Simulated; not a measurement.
# SrAsO3 (Pm-3m): scan of the energy under strain in Python

What does a strain cost in SrAsO3 (Pm-3m)? The task is a scan of the energy under strain, for SrAsO3 (Pm-3m).

Program: an electronic-structure code, driven from Python. Level of theory: DFT LDA, plane waves, PAW. These are calculated values, not measurements.

## 1. The structure

It takes space group Pm-3m (No. 221, cubic). Conventional cell: a = 3.975 Å, b = 3.975 Å, c = 3.975 Å, α = 90.00°, β = 90.00°, γ = 90.00°. Around Sr (site symmetry m-3m) lie 12 O at 2.81 Å. As (site symmetry m-3m) has 6 O at 1.99 Å as nearest neighbours. O (site symmetry 4/mmm) has 2 As at 1.99 Å and 4 Sr at 2.81 Å and 8 O at 2.81 Å as nearest neighbours.

The script holds or builds the structure itself.

## 2. Script

Input file run_strain.py:

```python
"""A rhombohedral strain scan of SrAsO3."""

import argparse

import dft as az
import numpy as np

parser = argparse.ArgumentParser(description="A rhombohedral strain scan of SrAsO3.")
parser.add_argument("--occupations", required=True, help="how the bands are filled")
parser.add_argument("--width-ev", type=float, required=True, help="smearing width (eV)")
parser.add_argument("--ecut", type=float, required=True, help="plane-wave cutoff (eV)")
parser.add_argument("--kmesh", type=int, nargs=3, default=[9, 9, 9], help="k-point sampling")
args = parser.parse_args()

vectors0 = np.array([
    [3.974879, 0.0, 0.0],
    [0.0, 3.974879, 0.0],
    [0.0, 0.0, 3.974879],
])
sites = [
    ("Sr", (0.0, 0.0, 0.0)),
    ("As", (0.5, 0.5, 0.5)),
    ("O", (0.5, 0.5, 0.0)),
    ("O", (0.5, 0.0, 0.5)),
    ("O", (0.0, 0.5, 0.5)),
]


def build(cell):
    crystal = az.Crystal(lattice=az.Lattice.of(cell))
    for symbol, position in sites:
        crystal = crystal.atom(symbol, position)
    return crystal


def main() -> None:
    # clamped ions: the fractional positions stay as typed
    values = np.linspace(-0.05, 0.05, 7)
    energies = []
    for d in values:
        strain = d / 2 * (np.ones((3, 3)) - np.eye(3))
        cell = vectors0 @ (np.eye(3) + strain)
        model = (
            build(cell).calculation()
            .functional(az.Functional.LDA)
            .occupations(args.occupations, width=args.width_ev)
            .basis(args.ecut)
            .kpoints(*args.kmesh)
        )
        r = model.run(threads=1, pin="off").report
        energies.append(r["free_energy_ev"] / len(sites))
        print(f"d = {d:+.4f}  F = {energies[-1]:.5f} eV/atom")
    energies = np.array(energies)

    for value, e in zip(values, energies):
        print(f"strain {value:7.3f}   E - Emin = {1000 * (e - energies.min()):9.3f} meV/atom")
    np.savetxt("strain.csv", np.column_stack([values, energies]), fmt="%.6f", delimiter=",", header="strain,energy_eV_per_atom")
    curvature = 2 * np.polyfit(values, energies, 3)[1]
    volume = abs(np.linalg.det(vectors0)) / len(sites)
    print(f"d2E/dd2 over the volume: {curvature / volume * 160.21766:.1f} GPa")


if __name__ == "__main__":
    main()
```

## 3. The input behind the calls

The engine receives this input (first run):

```yaml
crystal:
  lattice:
    - [3.974879, -0.099371975, -0.099371975]
    - [-0.099371975, 3.974879, -0.099371975]
    - [-0.099371975, -0.099371975, 3.974879]
  atoms:
    - { symbol: Sr, position: [0.0, 0.0, 0.0] }
    - { symbol: As, position: [0.5, 0.5, 0.5] }
    - { symbol: O, position: [0.5, 0.5, 0.0] }
    - { symbol: O, position: [0.5, 0.0, 0.5] }
    - { symbol: O, position: [0.0, 0.5, 0.5] }
basis:
  ecutwfc: 520.0
kpoints:
  mp_grid:
    grid: [9, 9, 9]
hamiltonian:
  xc: lda
scf:
  occupations:
    method: fermi_dirac
    width: 0.1
```

## 4. The run

Launch:

```bash
$ python run_strain.py --occupations Fermi-Dirac --width-ev 0.1 --ecut 520.0
```

What it wrote:

```text
d = -0.0500  F = -1977.19251 eV/atom
d = -0.0333  F = -1977.20682 eV/atom
d = -0.0167  F = -1977.21526 eV/atom
d = +0.0000  F = -1977.21804 eV/atom
d = +0.0167  F = -1977.21531 eV/atom
d = +0.0333  F = -1977.20719 eV/atom
d = +0.0500  F = -1977.19379 eV/atom
strain  -0.050   E - Emin =    25.526 meV/atom
strain  -0.033   E - Emin =    11.220 meV/atom
strain  -0.017   E - Emin =     2.777 meV/atom
strain   0.000   E - Emin =     0.000 meV/atom
strain   0.017   E - Emin =     2.731 meV/atom
strain   0.033   E - Emin =    10.847 meV/atom
strain   0.050   E - Emin =    24.253 meV/atom
d2E/dd2 over the volume: 254.1 GPa
```

It took 54 s on 1 thread of Intel Xeon Platinum 8488C (Sapphire Rapids), shared host; peak memory 0.52 GiB.

strain.csv, as written:

```csv
# strain,energy_eV_per_atom
-0.050000,-1977.192514
-0.033333,-1977.206819
-0.016667,-1977.215262
0.000000,-1977.218039
0.016667,-1977.215309
0.033333,-1977.207192
0.050000,-1977.193786
```

## 5. What changed from run to run

The engine's inputs for some of the other runs:

Run 2, against run 1:

```diff
@@ -3,3 +3,3 @@
-    - [3.974879, -0.099371975, -0.099371975]
-    - [-0.099371975, 3.974879, -0.099371975]
-    - [-0.099371975, -0.099371975, 3.974879]
+    - [3.974879, -0.06624798333333334, -0.06624798333333334]
+    - [-0.06624798333333334, 3.974879, -0.06624798333333334]
+    - [-0.06624798333333334, -0.06624798333333334, 3.974879]
```

Run 4, against run 1:

```diff
@@ -3,3 +3,3 @@
-    - [3.974879, -0.099371975, -0.099371975]
-    - [-0.099371975, 3.974879, -0.099371975]
-    - [-0.099371975, -0.099371975, 3.974879]
+    - [3.974879, 0.0, 0.0]
+    - [0.0, 3.974879, 0.0]
+    - [0.0, 0.0, 3.974879]
```

Run 6, against run 1:

```diff
@@ -3,3 +3,3 @@
-    - [3.974879, -0.099371975, -0.099371975]
-    - [-0.099371975, 3.974879, -0.099371975]
-    - [-0.099371975, -0.099371975, 3.974879]
+    - [3.974879, 0.06624798333333332, 0.06624798333333332]
+    - [0.06624798333333332, 3.974879, 0.06624798333333332]
+    - [0.06624798333333332, 0.06624798333333332, 3.974879]
```

## 6. The runs side by side

One row for each of the 7 runs:

| run | strain | energy from run 4 (meV/atom) | SCF cycles | CPU time (s) |
| --- | --- | --- | --- | --- |
| 1 | -0.050 | 25.53 | 8 | 8.6 |
| 2 | -0.033 | 11.22 | 8 | 8.4 |
| 3 | -0.017 | 2.78 | 8 | 6.6 |
| 4 | 0.000 | 0.00 | 8 | 4 |
| 5 | 0.017 | 2.73 | 8 | 10 |
| 6 | 0.033 | 10.85 | 8 | 7.7 |
| 7 | 0.050 | 24.25 | 8 | 7.1 |

Energies are free energies F = E - TS of the smeared occupations. 

## 7. Summary of results

| quantity | value |
| --- | --- |
| curvature under the strain | 254.1 GPa |
| runs compared | 7 |
| range of energy | 25.53 meV/atom |
| lowest point, strain | 0.000 |

In words: Against the unstrained cell the energy per atom changes by +25.53 meV at one end of the scan and +24.25 meV at the other, and its second derivative over the volume is 254.1 GPa. Reading the output:
- The cell holds an odd number of electrons and is run without spin, so a magnetic state may lie lower.
- The curvature belongs to this strain pattern and to the cell's stress; it equals a single elastic constant only for simple patterns.
- In a metal a curvature from energy changes of a few meV or less hangs on mesh and smearing, in size and even in sign.
- This cell is a computed structure, which may not be the phase found in nature.
- The ions keep their fractional positions (clamped ions).
